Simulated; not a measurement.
Set up this calculation, as the native input.

| Item | Value |
| --- | --- |
| Task | single point |
| Functional | PBEsol |
| Potentials or basis | built-in PAW |
| Cutoff | 420 eV (not typed: the program's choice for these potentials) |
| k mesh | 11 × 11 × 11 |
| Occupations | fermi-dirac, width 0.05 eV |
| Spin | collinear spin, ferromagnetic start |
| Starting moments | [0.0, 3.0, 3.0, 3.0] μB |

Crystal: Cr3As.

```
CELL_PARAMETERS angstrom
-1.73572 1.73572 4.09065
1.73572 -1.73572 4.09065
1.73572 1.73572 -4.09065
ATOMIC_POSITIONS crystal
As 0.98673 0.01251 0.00071
Cr 0.49983 0.50067 0.99466
Cr 0.26656 0.76318 0.52236
Cr 0.75438 0.24624 0.50236
```

The cell comes from a database or a generator and needn't be the stable form of this composition.

The cell isn't the ideal one: atoms moved at random, drawn with an rms of 0.05 Å.

These files were run (other wordings do the same):

input.yaml

```yaml
crystal:
  lattice:
    - [-1.735721, 1.735721, 4.09065]
    - [1.735721, -1.735721, 4.09065]
    - [1.735721, 1.735721, -4.09065]
  atoms:
    - { symbol: As, position: [-0.013266, 0.012514, 0.000712] }
    - { symbol: Cr, position: [0.499828, 0.500674, -0.005338], spin: 3.0 }
    - { symbol: Cr, position: [0.266561, 0.763182, 0.52236], spin: 3.0 }
    - { symbol: Cr, position: [0.754382, 0.246237, 0.502358], spin: 3.0 }
hamiltonian:
  xc: pbesol
  pseudopotentials: { kind: paw }
magnetization:
  spin_polarized: true
kpoints:
  mp_grid: { grid: [11, 11, 11] }
scf:
  occupations: { method: fermi_dirac, width: 0.05 }
output:
  forces: true
  stress: true
  eigenvalues: true
```

Potentials or basis: built-in PAW.

Launch:

```console
$ dft run input.yaml --threads 2 --pin off --max-ram 5632MiB --backend cpu --events-out ev --progress --plain --runs-dir out
```

Results of the run:

The pressure is -7.6 GPa and the largest force is 0.738 eV/Å. The band gap on the k mesh is none (metal or under the smearing width), the net moment is 0.77 μB per cell and the absolute moment is 2.22 μB per cell. The site moments are As -0.01; Cr +1.01, -0.64, +0.33 μB.

Caveat: the PAW data sets come from PBE, with cores solved anew for the run's functional, which leaves a small shift of forces and pressure; the starting moments weren't kept.

Run time: 12 min on 2 threads of Arm Neoverse V2 (shared host), peak memory 2.6 GiB.
